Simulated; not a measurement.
## Molecular dynamics of K$_{6}$Rh$_{2}$F$_{11}$, charge +1

input.yaml

```yaml
crystal:
  lattice:
    - [-3.322465, 4.582481, 6.386054]
    - [5.184527, -1.965418, 6.386054]
    - [5.004554, 6.547899, 0.0]
  atoms:
    - { symbol: K, position: [0.23971069, 0.27031414, 0.80936686] }
    - { symbol: K, position: [0.66584076, 0.20766843, 0.1513421] }
    - { symbol: K, position: [0.24303238, 0.75510081, 0.2917953] }
    - { symbol: Rh, position: [0.00445701, -0.00385116, 0.00200111] }
    - { symbol: F, position: [0.76409263, 0.03632803, -0.04131719] }
    - { symbol: F, position: [0.51034849, 0.73887795, 0.48881774] }
    - { symbol: F, position: [0.03640543, 0.7567611, -0.00178099] }
    - { symbol: F, position: [0.4592856, 0.48979183, 0.78500954] }
    - { symbol: F, position: [0.1340289, 0.02978222, 0.73838235] }
    - { symbol: K, position: [0.67205764, 0.79749871, 0.17123321] }
    - { symbol: K, position: [0.35145925, 0.77393691, 0.77528695] }
    - { symbol: K, position: [0.76440789, 0.25268561, 0.70576193] }
    - { symbol: Rh, position: [0.50689522, 0.49396997, 0.51669953] }
    - { symbol: F, position: [0.2381336, 0.9578823, 1.0590058] }
    - { symbol: F, position: [0.28430833, 0.5226669, 0.54353667] }
    - { symbol: F, position: [0.9687909, 0.24778975, 0.99637016] }
    - { symbol: F, position: [0.4942237, 0.26182791, 0.52790491] }
    - { symbol: F, position: [0.90315083, 0.92819697, 0.2561673] }
    - { symbol: F, position: [0.52633329, 0.49298755, 0.26904013] }
total_charge: 1
basis:
  ecutwfc: 500.0
kpoints:
  mp_grid: { grid: [1, 1, 1] }
hamiltonian:
  xc: r2scan
  dispersion: d3bj
scf:
  occupations: { method: fermi_dirac, width: 0.05 }
  lower_state_search: "off"
md:
  timestep: 2
  n_steps: 70
  ensemble: nvt_nose_hoover
  temperature: 1170.0
  initial_velocities: maxwell_boltzmann
  seed: 853205
  nose_hoover: { tau: 200.0, chain_length: 3 }
```

Run as:

```bash
$ dft run input.yaml --threads 2 --pin off --max-ram 5120MiB --backend cpu --events-out ev --progress --plain --runs-dir out
```

It goes on from the last frame of an earlier run, with new velocities.

Output, in part (step lines):

```
md step     0: t =     0.00 fs  T =  1170.0 K  F+E_penalty+E_count = -31006.07315666 eV  E_kin = 2.722216 eV  conserved = -31003.35094108 eV  (13 SCF iters)
md step     1: t =     2.00 fs  T =  1145.0 K  F+E_penalty+E_count = -31006.01448709 eV  E_kin = 2.664054 eV  conserved = -31003.35043439 eV  (9 SCF iters)
md step     2: t =     4.00 fs  T =  1121.4 K  F+E_penalty+E_count = -31005.95888789 eV  E_kin = 2.609076 eV  conserved = -31003.34982592 eV  (9 SCF iters)
md step     3: t =     6.00 fs  T =  1103.2 K  F+E_penalty+E_count = -31005.91599839 eV  E_kin = 2.566808 eV  conserved = -31003.34923805 eV  (9 SCF iters)
md step     4: t =     8.00 fs  T =  1094.4 K  F+E_penalty+E_count = -31005.89512782 eV  E_kin = 2.546408 eV  conserved = -31003.34882964 eV  (9 SCF iters)
md step     5: t =    10.00 fs  T =  1097.8 K  F+E_penalty+E_count = -31005.90280994 eV  E_kin = 2.554286 eV  conserved = -31003.34872723 eV  (5 SCF iters)
md step     6: t =    12.00 fs  T =  1114.2 K  F+E_penalty+E_count = -31005.94089690 eV  E_kin = 2.592277 eV  conserved = -31003.34894949 eV  (5 SCF iters)
md step     7: t =    14.00 fs  T =  1142.1 K  F+E_penalty+E_count = -31006.00624026 eV  E_kin = 2.657328 eV  conserved = -31003.34939456 eV  (4 SCF iters)
[... lines left out ...]
md step    70: t =   140.00 fs  T =  1322.5 K  F+E_penalty+E_count = -31006.49705854 eV  E_kin = 3.076975 eV  conserved = -31003.34964621 eV  (10 SCF iters)
```

The steps, from the saved trajectory:

```json
{"time (fs)": "0.0", "T (K)": "1170", "potential energy less start (eV)": "0.000", "conserved less start (meV/atom)": "0.00"}
{"time (fs)": "4.0", "T (K)": "1121", "potential energy less start (eV)": "0.114", "conserved less start (meV/atom)": "0.06"}
{"time (fs)": "8.0", "T (K)": "1094", "potential energy less start (eV)": "0.178", "conserved less start (meV/atom)": "0.11"}
{"time (fs)": "12.0", "T (K)": "1114", "potential energy less start (eV)": "0.132", "conserved less start (meV/atom)": "0.10"}
{"time (fs)": "16.0", "T (K)": "1179", "potential energy less start (eV)": "-0.019", "conserved less start (meV/atom)": "0.05"}
{"time (fs)": "20.0", "T (K)": "1266", "potential energy less start (eV)": "-0.222", "conserved less start (meV/atom)": "0.02"}
{"time (fs)": "24.0", "T (K)": "1357", "potential energy less start (eV)": "-0.434", "conserved less start (meV/atom)": "-0.01"}
{"time (fs)": "28.0", "T (K)": "1431", "potential energy less start (eV)": "-0.608", "conserved less start (meV/atom)": "-0.09"}
{"time (fs)": "32.0", "T (K)": "1448", "potential energy less start (eV)": "-0.651", "conserved less start (meV/atom)": "-0.18"}
{"time (fs)": "36.0", "T (K)": "1378", "potential energy less start (eV)": "-0.489", "conserved less start (meV/atom)": "-0.13"}
{"time (fs)": "40.0", "T (K)": "1254", "potential energy less start (eV)": "-0.197", "conserved less start (meV/atom)": "0.06"}
{"time (fs)": "44.0", "T (K)": "1161", "potential energy less start (eV)": "0.018", "conserved less start (meV/atom)": "0.16"}
{"time (fs)": "48.0", "T (K)": "1150", "potential energy less start (eV)": "0.041", "conserved less start (meV/atom)": "0.10"}
{"time (fs)": "52.0", "T (K)": "1196", "potential energy less start (eV)": "-0.069", "conserved less start (meV/atom)": "0.02"}
{"time (fs)": "56.0", "T (K)": "1255", "potential energy less start (eV)": "-0.209", "conserved less start (meV/atom)": "-0.03"}
{"time (fs)": "60.0", "T (K)": "1295", "potential energy less start (eV)": "-0.305", "conserved less start (meV/atom)": "-0.05"}
{"time (fs)": "64.0", "T (K)": "1300", "potential energy less start (eV)": "-0.319", "conserved less start (meV/atom)": "-0.04"}
{"time (fs)": "68.0", "T (K)": "1271", "potential energy less start (eV)": "-0.252", "conserved less start (meV/atom)": "-0.02"}
{"time (fs)": "72.0", "T (K)": "1217", "potential energy less start (eV)": "-0.129", "conserved less start (meV/atom)": "0.02"}
{"time (fs)": "76.0", "T (K)": "1155", "potential energy less start (eV)": "0.013", "conserved less start (meV/atom)": "0.05"}
{"time (fs)": "80.0", "T (K)": "1104", "potential energy less start (eV)": "0.130", "conserved less start (meV/atom)": "0.09"}
{"time (fs)": "84.0", "T (K)": "1079", "potential energy less start (eV)": "0.184", "conserved less start (meV/atom)": "0.10"}
{"time (fs)": "88.0", "T (K)": "1091", "potential energy less start (eV)": "0.154", "conserved less start (meV/atom)": "0.10"}
{"time (fs)": "92.0", "T (K)": "1136", "potential energy less start (eV)": "0.048", "conserved less start (meV/atom)": "0.06"}
{"time (fs)": "96.0", "T (K)": "1196", "potential energy less start (eV)": "-0.096", "conserved less start (meV/atom)": "-0.01"}
{"time (fs)": "100.0", "T (K)": "1237", "potential energy less start (eV)": "-0.197", "conserved less start (meV/atom)": "-0.11"}
{"time (fs)": "104.0", "T (K)": "1220", "potential energy less start (eV)": "-0.159", "conserved less start (meV/atom)": "-0.15"}
{"time (fs)": "108.0", "T (K)": "1137", "potential energy less start (eV)": "0.033", "conserved less start (meV/atom)": "-0.01"}
{"time (fs)": "112.0", "T (K)": "1069", "potential energy less start (eV)": "0.194", "conserved less start (meV/atom)": "0.22"}
{"time (fs)": "116.0", "T (K)": "1112", "potential energy less start (eV)": "0.090", "conserved less start (meV/atom)": "0.17"}
{"time (fs)": "120.0", "T (K)": "1245", "potential energy less start (eV)": "-0.226", "conserved less start (meV/atom)": "-0.07"}
{"time (fs)": "124.0", "T (K)": "1358", "potential energy less start (eV)": "-0.493", "conserved less start (meV/atom)": "-0.17"}
{"time (fs)": "128.0", "T (K)": "1391", "potential energy less start (eV)": "-0.572", "conserved less start (meV/atom)": "-0.11"}
{"time (fs)": "132.0", "T (K)": "1364", "potential energy less start (eV)": "-0.512", "conserved less start (meV/atom)": "0.02"}
{"time (fs)": "136.0", "T (K)": "1331", "potential energy less start (eV)": "-0.438", "conserved less start (meV/atom)": "0.09"}
{"time (fs)": "140.0", "T (K)": "1322", "potential energy less start (eV)": "-0.424", "conserved less start (meV/atom)": "0.07"}
```

The run went to its last step. The conserved energy stayed within 0.24 meV per atom of its start (net change 0.068 meV per atom), so the integration is sound. A run of 0.14 ps of so small a system gives no equilibrium averages. Limits of this set-up: coarse k mesh, charged cell in a uniform background, uncorrected.

Mean squared displacements from the first frame to the last, about the centre of mass: K 0.98 Å², Rh 0.03 Å², F 0.69 Å².

Last frame:

```xyz
19
Lattice="-3.3225 4.5825 6.3861 5.1845 -1.9654 6.3861 5.0046 6.5479 0.0000" Properties=species:S:1:pos:R:3
K 5.438 5.863 3.173
K 0.246 3.780 5.246
K 5.352 1.444 5.857
Rh 0.053 -0.112 -0.076
F -3.791 3.269 4.743
F 4.659 3.701 7.792
F 3.788 -0.728 5.693
F 4.726 6.207 6.730
F 3.598 5.361 1.313
K 1.453 3.310 9.556
K 6.752 5.245 7.342
K 1.072 7.978 6.403
Rh 3.463 4.605 6.478
F 10.754 5.744 7.816
F 4.864 3.939 5.190
F 3.055 9.853 6.949
F 1.940 5.631 5.681
F 3.268 3.705 11.701
F 2.150 2.928 6.649
```

Time of the run: 39 min on 2 threads of Arm Neoverse N1 (shared host), peak memory 1.8 GiB.
